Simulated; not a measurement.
# As3Ir: relaxation and properties, part 2 of 2

The task, for As3Ir: relax cell and atoms and see whether it has a gap, which orbitals make up the states near it and how charge is shared.

DFT r2SCAN, scalar-relativistic, plane waves, PAW. Earlier steps stand in the parts before.

## (4) Electronic structure at the relaxed geometry

File input.yaml:

```yaml
crystal:
  lattice:
    - [-4.2573129309, 4.2573129309, 4.2573129309]
    - [4.2573129309, -4.2573129309, 4.2573129309]
    - [4.2573129309, 4.2573129309, -4.2573129309]
  atoms:
    - { symbol: As, position: [0.4929505218, 0.1450509892, 0.3478995326] }
    - { symbol: As, position: [0.7971514566, 0.1450509892, 0.6521004674] }
    - { symbol: As, position: [0.5070494782, 0.8549490108, 0.6521004674] }
    - { symbol: As, position: [0.2028485434, 0.8549490108, 0.3478995326] }
    - { symbol: As, position: [0.3478995326, 0.4929505218, 0.1450509892] }
    - { symbol: As, position: [0.6521004674, 0.7971514566, 0.1450509892] }
    - { symbol: As, position: [0.6521004674, 0.5070494782, 0.8549490108] }
    - { symbol: As, position: [0.3478995326, 0.2028485434, 0.8549490108] }
    - { symbol: As, position: [0.1450509892, 0.3478995326, 0.4929505218] }
    - { symbol: As, position: [0.1450509892, 0.6521004674, 0.7971514566] }
    - { symbol: As, position: [0.8549490108, 0.6521004674, 0.5070494782] }
    - { symbol: As, position: [0.8549490108, 0.3478995326, 0.2028485434] }
    - { symbol: Ir, position: [0.5, 0.5, 0.5] }
    - { symbol: Ir, position: [0.0, 0.0, 0.5] }
    - { symbol: Ir, position: [0.5, 0.0, 0.0] }
    - { symbol: Ir, position: [0.0, 0.5, 0.0] }
basis:
  ecutwfc: 500
kpoints:
  mp_grid: { grid: [6, 6, 6] }
  band_path:
    path:
      - [[0.0, 0.0, 0.0], [0.5, -0.5, 0.5], [0.0, 0.0, 0.5], [0.0, 0.0, 0.0], [0.25, 0.25, 0.25], [0.5, -0.5, 0.5]]
      - [[0.25, 0.25, 0.25], [0.0, 0.0, 0.5]]
    npoints: 10
hamiltonian:
  xc: r2scan
scf:
  occupations: { method: gaussian, width: 0.02 }
  n_extra_bands: 40
output:
  forces: true
  stress: true
  eigenvalues: true
  populations: true
  dos: { projected: true, de: 0.02, nscf_kmesh: { grid: [9, 9, 9] } }
  bader: false
  write_density: true
  write_potential: true
  elf: true
  volumetric_format: npy
```

Run with:

```bash
dft run input.yaml --threads 8 --pin off --max-ram 22528MiB --backend cpu --events-out ev --progress --plain --runs-dir out
```

Output:

```text
Warning: RAYON_NUM_THREADS=8 ignored (pool sized by the plan → 8); use --threads N
scf.n_extra_bands = 40 over 124 filled bands (N_el = 248.0): the run solves 164 bands
Engine: dft, x86_64-unknown-linux-gnu
Pseudopotentials: kind: paw
Pseudopotential: As, paw, valence charge 15, recommended cutoff 500 eV (meta_gga), As.paw
Pseudopotential: Ir, paw, valence charge 17, recommended cutoff 500 eV (meta_gga), Ir.paw
Functional definition: r2SCAN
  parameter k0 = 0.174
  parameter k1 = 0.065
  parameter a1 = 4.9479
  exchange = r2scan_x(k0 = k0, k1 = k1, a1 = a1)
  correlation = r2scan_c
Crystal: 16 atoms, lattice volume = 308.650 Å³
Basis set: ecut = 500 eV, 7803 PW (Γ), exchange–correlation on 216×216×216 points (64 copies of the dense FFT grid, shifted against one another)
Bands: 164, of which v1, the nominal top of the filled ones, is band 124 counted from 1 (123 counted from 0)
Symmetry: 24 space group operations
Space group: Im-3 (ITA 204), of the structure as read, at distance tolerance 6.8e-5 Å
k-points: 18 of 216
Non-local potential: As, projectors of the file, l = 0: 2, l = 1: 2, l = 2: 3, l = 3: 1
Non-local potential: Ir, projectors of the file, l = 0: 3, l = 1: 2, l = 2: 2, l = 3: 1
PAW form: soft (Blöchl's): semilocal exchange-correlation on the pseudo side does not see the compensation charge
PAW frozen core: As, regenerated for the run's functional (the file was generated under x = pbe(κ = 0.804, μ = 0.2195149727645171), c = pbe(β = 0.06672455060314922))
PAW frozen core: Ir, regenerated for the run's functional (the file was generated under x = pbe(κ = 0.804, μ = 0.2195149727645171), c = pbe(β = 0.06672455060314922))
PAW one-centre angular grid: As, 590 points (default); XC on 160 Gauss nodes
PAW one-centre angular grid: Ir, 590 points (default); XC on 160 Gauss nodes
Initial density: superposition of atomic densities (neutral atoms: chi_scale 0, normalization atom), corrected by the library's trained network
Initial wavefunctions: pseudopotential atomic-orbital guess
Functional: x = r2scan, c = r2scan; τ floored in thin density (d = 2e-4 eV/Å³)
SCF iter   1: F=—  HF=-106177.590556 eV  |F-HF|=—  |Δ(HF+E_count)|=         —  Δρ=6.30e-3  dr2=1.55e-1  dr2_τ=3.25e-1  ethr=1.77e-3  ⟨swp⟩=6.0  Hψ=10853  notcnv=0  defer=32
preconditioner: auto → Resta (q_TF=auto, 2.631 Å⁻¹)  ε∞=4.1  [insulator: Δε(μ)=0.308 eV  Ē_g=11.713 eV  σ=0.020 eV  W_gap=1.00  n_scr=86 (ndim 8)  ℏωp=20.7 eV  f_vac=0.056  D(μ)=0.00/eV (n_scr^D=0)  ε∞_Penn≈4.1]
SCF iter   2: F=—  HF=-106177.778638 eV  |F-HF|=—  |Δ(HF+E_count)|=   1.88e-1  Δρ=3.13e-3  dr2=1.63e-2  dr2_τ=1.07e-2  ethr=6.25e-5  ⟨swp⟩=2.7  Hψ=5527  notcnv=0  defer=605
SCF iter   3: F=—  HF=-106177.782210 eV  |F-HF|=—  |Δ(HF+E_count)|=   3.57e-3  Δρ=1.72e-3  dr2=4.61e-3  dr2_τ=6.18e-4  ethr=6.55e-6  ⟨swp⟩=2.0  Hψ=3113  notcnv=0  defer=605
SCF iter   4: F=—  HF=-106177.783756 eV  |F-HF|=—  |Δ(HF+E_count)|=   1.55e-3  Δρ=8.18e-4  dr2=1.34e-3  dr2_τ=1.13e-4  ethr=1.86e-6  ⟨swp⟩=3.0  Hψ=4333  notcnv=0  defer=605
SCF iter   5: F=—  HF=-106177.783846 eV  |F-HF|=—  |Δ(HF+E_count)|=   9.00e-5  Δρ=1.64e-4  dr2=8.04e-5  dr2_τ=1.66e-6  ethr=5.41e-7  ⟨swp⟩=2.0  Hψ=4291  notcnv=0  defer=605
SCF iter   6: F=—  HF=-106177.783759 eV  |F-HF|=—  |Δ(HF+E_count)|=   8.70e-5  Δρ=3.47e-5  dr2=4.59e-6  dr2_τ=1.24e-7  ethr=3.24e-8  ⟨swp⟩=2.0  Hψ=3211  notcnv=0  defer=605
SCF iter   7: F=—  HF=-106177.783761 eV  |F-HF|=—  |Δ(HF+E_count)|=   1.77e-6  Δρ=4.56e-6  dr2=1.18e-7  dr2_τ=2.33e-9  ethr=1.85e-9  ⟨swp⟩=2.0  Hψ=3211  notcnv=0  defer=605
SCF iter   8: F=-106177.783761 eV  HF=-106177.783761 eV  |F-HF|=1.76e-8  |Δ(HF+E_count)|=   1.12e-7  Δρ=1.13e-6  dr2=1.06e-8  dr2_τ=1.13e-10  ethr=4.03e-11  ⟨swp⟩=13.1  Hψ=20127  notcnv=0
SCF 1 converged in 8 iterations: F = -106177.783761 eV  dr2 = 1.06e-8
NSCF: frozen V_eff on 62 k-points
NSCF: frozen V_eff on 45 k-points
SCF converged after 8 iterations
Free energy (F): -106177.783761 eV
Harris-Foulkes:  -106177.783761 eV  (|F-HF|=1.76e-8)
Internal energy: -106177.783761 eV  (E = F + TS)
E sigma→0 (E₀):  -106177.783761 eV
Fermi energy:    13.907974 eV
--- Per-component energies (eV) ---
  E_band       = -3652.493477
  E_kinetic    = 3737.533524
  E_local      = -27263.166686  (includes V_loc(G=0)·N_el)
  E_nonlocal   = -7736.895406
  E_hartree    = 14081.981013
  E_xc         = -1916.709470
  E_vxc        = -2354.920888  (∫ρ·V_xc dr)
  E_paw        = -59182.087310  (= ΣΔE_a)
  E_vpaw       = 1664.188000  (= ΣTr[D̂ρ^β])
  E_aug_tail   = -0.000155  (compensation charges beyond the density's cutoff)
  E_vtau       = 136.810083  (kinetic-family band-sum trace: ∫τ·v_τ [+ j·A + Jᵃ·Aᵃ] dr)
  E_ewald      = -27879.682804
  E_core_change = -18.756467  (= ΣΔE_core)
  E_smearing   = -0.000000  (= −TS)
  E_closure    = 0.000000  (closes the sum)
  Σ components = -106177.783761   (vs F -106177.783761, Δ=0.00e0)
--- Forces (eV/Å), atoms counted from 1 ---
  atom   1  As    -0.00000000    -0.00027505     0.00103894
  atom   2  As     0.00000000     0.00027505     0.00103894
  atom   3  As     0.00000000     0.00027505    -0.00103894
  atom   4  As    -0.00000000    -0.00027505    -0.00103894
  atom   5  As     0.00103894     0.00000000    -0.00027505
  atom   6  As     0.00103894    -0.00000000     0.00027505
  atom   7  As    -0.00103894    -0.00000000     0.00027505
  atom   8  As    -0.00103894     0.00000000    -0.00027505
  atom   9  As    -0.00027505     0.00103894     0.00000000
  atom  10  As     0.00027505     0.00103894     0.00000000
  atom  11  As     0.00027505    -0.00103894     0.00000000
  atom  12  As    -0.00027505    -0.00103894    -0.00000000
  atom  13  Ir     0.00000000    -0.00000000     0.00000000
  atom  14  Ir     0.00000000    -0.00000000     0.00000000
  atom  15  Ir     0.00000000    -0.00000000     0.00000000
  atom  16  Ir     0.00000000    -0.00000000    -0.00000000
  max |Σ_I F_I| component: 1.30e-18 eV/Å
--- Stress (GPa, compression-positive) ---
        0.006098      -0.000000       0.000000
       -0.000000       0.006098      -0.000000
        0.000000      -0.000000       0.006098
  P = ⅓ Tr σ = 0.0061 GPa (0.061 kbar)
--- Band table (eV; the first three rows and the last of 18) ---
  k-point 0: bands = ["-81.1308", "-81.1308", "-81.1308", "-81.1308", "-37.4833", "-37.4833", "-37.4833", "-37.4820", "-37.4820", "-37.4820", "-37.4804", "-37.4804", "-37.3306", "-37.3306", "-37.3306", "-37.3288", "-23.6668", "-23.6668", "-23.6632", "-23.6276", "-23.6276", "-23.6276", "-23.6225", "-23.6225", "-23.6193", "-23.5933", "-23.5933", "-23.5933", "-23.5909", "-23.5909", "-23.5909", "-23.5754", "-23.5754", "-23.5754", "-23.5574", "-23.5574", "-23.5574", "-23.5507", "-23.5507", "-23.5507", "-23.5486", "-23.5486", "-23.5486", "-23.5339", "-23.5339", "-23.5339", "-23.5327", "-23.5327", "-23.5296", "-23.5286", "-23.5286", "-23.5286", "-23.5165", "-23.5165", "-23.5165", "-23.5132", "-23.5132", "-23.5112", "-23.5112", "-23.5112", "-23.5111", "-23.5063", "-23.5063", "-23.5063", "-23.4972", "-23.4939", "-23.4939", "-23.4884", "-23.4884", "-23.4884", "-23.4816", "-23.4816", "-23.4816", "-23.4774", "-23.4774", "-23.4774", "-2.0448", "-0.2630", "-0.2630", "1.4331", "1.4331", "1.4331", "1.8291", "1.8291", "1.8291", "2.5041", "2.5041", "2.5041", "6.4886", "6.4886", "6.7441", "7.1703", "7.1703", "7.1703", "7.8986", "7.9472", "7.9472", "7.9472", "8.9401", "8.9401", "8.9401", "9.1779", "9.1779", "9.8724", "9.8724", "9.8724", "10.1974", "10.1974", "10.1974", "10.4798", "10.4798", "10.4798", "10.6043", "10.6043", "10.6043", "11.0403", "11.0403", "11.0403", "11.7870", "11.7870", "12.1361", "12.1361", "12.2661", "13.7129", "14.1041", "14.1041", "14.1041", "14.5898", "14.5898", "14.5898", "14.6937", "14.6937", "16.6182", "16.6182", "16.6182", "17.1610", "17.1610", "17.1610", "18.0756", "18.5576", "18.5576", "18.5576", "19.3556", "19.3556", "19.3556", "19.6020", "19.6020", "19.6020", "20.7592", "20.8477", "20.8477", "20.8477", "20.9792", "20.9792", "21.3149", "21.3149", "21.3149", "22.8940", "22.8940", "22.8940", "23.7728", "23.7728", "23.7728", "23.9858"]
[... 3 lines left out ...]
--- Löwdin populations: 16 sites ---
  site symbol       q [e]
     0     As     15.0322
     1     As     15.0322
     2     As     15.0322
     3     As     15.0322
     4     As     15.0322
     5     As     15.0322
     6     As     15.0322
     7     As     15.0322
     8     As     15.0322
     9     As     15.0322
    10     As     15.0322
    11     As     15.0322
    12     Ir     16.6415
    13     Ir     16.6415
    14     Ir     16.6415
    15     Ir     16.6415
  spilling = 0.004223 (of n_electrons = 248.000000)
```

It took 1.9 min on 8 threads of Intel Xeon at 2.50GHz (Skylake/Cascade Lake), shared host; peak memory 4.4 GiB.

Site by site:

```csv
atom,Löwdin electrons
As1,15.03
As2,15.03
As3,15.03
As4,15.03
As5,15.03
As6,15.03
As7,15.03
As8,15.03
As9,15.03
As10,15.03
As11,15.03
As12,15.03
Ir13,16.64
Ir14,16.64
Ir15,16.64
Ir16,16.64
```

The Löwdin counts miss 1.05 of the 248 electrons, which the atomic orbitals do not span, so they are no charges.

From bands.tsv, the levels nearest the gap at the path's corners, in eV from the valence-band top:

| point | band 121 | band 122 | band 123 | band 124 | band 125 | band 126 | band 127 | band 128 |
| --- | --- | --- | --- | --- | --- | --- | --- | --- |
| Γ | -1.58 | -1.58 | -1.45 | 0.00 | 0.39 | 0.39 | 0.39 | 0.88 |
| H | -2.59 | -2.22 | -2.22 | -2.22 | 1.02 | 1.02 | 1.02 | 1.40 |
| N | -1.93 | -1.77 | -1.52 | -1.41 | 0.67 | 0.89 | 1.17 | 1.22 |
| Γ | -1.58 | -1.58 | -1.45 | 0.00 | 0.39 | 0.39 | 0.39 | 0.88 |
| P | -1.63 | -1.63 | -1.63 | -1.28 | 0.43 | 1.44 | 1.44 | 1.44 |
| H | -2.59 | -2.22 | -2.22 | -2.22 | 1.02 | 1.02 | 1.02 | 1.40 |
| P | -1.63 | -1.63 | -1.63 | -1.28 | 0.43 | 1.44 | 1.44 | 1.44 |
| N | -1.93 | -1.77 | -1.52 | -1.41 | 0.67 | 0.89 | 1.17 | 1.22 |

Highest filled and lowest empty level along the path:

```
distance (1/Å)  highest filled (eV)  lowest empty (eV)
          0.00                 0.00               0.39
          0.30                -1.02               0.62
          0.59                -1.82               1.11
          0.84                -2.03               1.06
          1.05                -1.30               1.02
          1.26                -1.41               0.67
          1.47                -1.24               0.56
          1.68                -0.39               0.44
          1.91                -0.53               0.68
          2.17                -1.33               0.55
          2.42                -1.28               0.43
          2.68                -1.42               0.65
          2.93                -1.98               1.06
          3.10                -1.28               0.43
          3.24                -1.45               0.49
          3.39                -1.42               0.66
```

States per cell in windows of 1 eV, from dos.tsv and pdos.tsv (zero at the valence-band top):

```csv
from,to,total,As 4s,As 4p,Ir 5d
-8,-7,3.73,0.11,2.74,0.66
-7,-6,9.10,0.31,5.57,2.63
-6,-5,11.28,0.26,6.13,4.57
-5,-4,10.73,0.48,4.96,4.96
-4,-3,15.74,0.55,5.07,9.66
-3,-2,13.76,0.39,6.98,5.96
-2,-1,7.48,0.13,4.98,2.09
-1,0,0.17,0.01,0.13,0.02
0,1,3.96,0.70,1.94,1.08
1,2,9.18,1.24,5.10,2.22
2,3,8.70,0.65,5.76,1.50
3,4,9.91,0.37,7.36,1.15
4,5,6.81,0.22,4.10,0.71
5,6,5.60,0.12,2.46,0.41
```

Below -8 eV lie 176 or so more states.

The maps below are laid out on this run's own conventional cell (a, b, c = 8.515, 8.515, 8.515 Å).

Density in a lattice plane of the grid's cell (edges 8.51 and 8.51 Å, at 0.000 of the third edge), which holds As.

Values in e/Å³, 12 rows by 12 columns:
```
 0.01  0.01  0.03  0.12  0.26  0.17  0.08  0.17  0.26  0.12  0.03  0.01
 0.03  0.05  0.08  0.07  0.06  0.05  0.04  0.05  0.06  0.07  0.08  0.05
 0.20  0.44  0.81  0.24  0.07  0.10  0.17  0.10  0.07  0.24  0.81  0.44
 0.56  5.63 23.66  0.64  0.10  0.23  0.46  0.23  0.10  0.64 23.69  5.60
 0.34  1.18  3.48  0.34  0.07  0.16  0.31  0.16  0.07  0.34  3.48  1.18
 0.13  0.31  0.46  0.17  0.04  0.08  0.13  0.08  0.04  0.17  0.46  0.31
 0.34  1.18  3.48  0.34  0.07  0.16  0.31  0.16  0.07  0.34  3.48  1.18
 0.56  5.60 23.69  0.64  0.10  0.23  0.46  0.23  0.10  0.64 23.66  5.63
 0.20  0.44  0.81  0.24  0.07  0.10  0.17  0.10  0.07  0.24  0.81  0.44
 0.03  0.05  0.08  0.07  0.06  0.05  0.04  0.05  0.06  0.07  0.08  0.05
 0.01  0.01  0.03  0.12  0.26  0.17  0.08  0.17  0.26  0.12  0.03  0.01
 0.00  0.01  0.03  0.20  0.56  0.34  0.13  0.34  0.56  0.20  0.03  0.01
```
Columns run along the first of these edges and rows up along the second, over one cell in 12 and 12 even steps from the bottom left corner. Atoms in the plane (fractional): As at (0.15, 0.35), As at (0.15, 0.65), As at (0.85, 0.65), As at (0.85, 0.35).

ELF in the same plane.

Ten even steps from ' ' (0.00) to '@' (0.80):
```
          ..==##%%%%++::..::++%%%%##==..        
            ..--====::..  ..::====--..          
    ......                              ......  
::--==++++--..          ..          ..--++++==--
******######++::    ::==++==::    ::++######****
@@%%**----****--  ..==%%@@%%==..  --****----**%%
@@%%==::::++**==  ..++@@@@@@++..  ==**++::::==%%
%%##**--==****--  ..==##%%##==..  --****==--**##
--++##%%%%%%**::    ..------..    ::**%%%%%%##++
..--##@@@@%%++..      ......      ..++%%@@@@##--
--++##%%%%%%**::    ..------..    ::**%%%%%%##++
%%##**--==****--  ..==##%%##==..  --****==--**##
@@%%==::::++**==  ..++@@@@@@++..  ==**++::::==%%
@@%%**----****--  ..==%%@@%%==..  --****----**%%
******######++::    ::==++==::    ::++######****
::--==++++--..          ..          ..--++++==--
    ......                              ......  
            ..--====::..  ..::====--..          
          ..==##%%%%++::..::++%%%%##==..        
          ::**@@@@@@##--..--##@@@@@@**::        
```
Columns run along the first of these edges and rows up along the second, over one cell in 24 and 20 even steps from the bottom left corner. Atoms in the plane (fractional): As at (0.15, 0.35), As at (0.15, 0.65), As at (0.85, 0.65), As at (0.85, 0.35).

Both are smooth fields of the valence electrons: close to the nuclei they are not physical.

Outside the cores ELF peaks at 0.80 on the As–As line, 1.2 Å from As; 0.73 on the As–Ir line, 1.0 Å from As.

## (5) What came out

What follows sums up all 2 parts. Changes of volume or cell count from the first structure of part 1.

| quantity | value |
| --- | --- |
| relaxed cell (conventional) | a = 8.515 Å, b = 8.515 Å, c = 8.515 Å, α = 90.00°, β = 90.00°, γ = 90.00° |
| space group (0.01 Å) | Im-3 (No. 204) |
| volume | 19.29 Å³/atom |
| formation energy (elements from runs with the same settings, not shown) | -0.49 eV/atom |
| gap | 0.39 eV, direct on the path |

The relaxed volume is 1.7 % larger than at the start. Against the measured lattice constant a of As3Ir, 8.4697 Å (powder; “Superconductivity in alkaline earth metal-filled skutterudites BaxIr4X12 (X = As, P)”, 2017, arxiv:1708.05166), the calculated 8.515 Å is off by +0.5 %. That is the cell relaxed with r2SCAN, without thermal expansion or zero-point motion. The gap is 0.39 eV, with the valence top at Γ and the conduction bottom at Γ on the path. Of the projected weight, the top eV of the valence band is As 4p (80 %), and the lowest eV of the conduction band As 4p (53 %) and Ir 5d (28 %). These runs have no spin-orbit coupling; with Ir it would split and shift bands.

The gaps are Kohn-Sham values of a semilocal functional, not quasiparticle or optical gaps. Such gaps usually fall short of the measured ones.
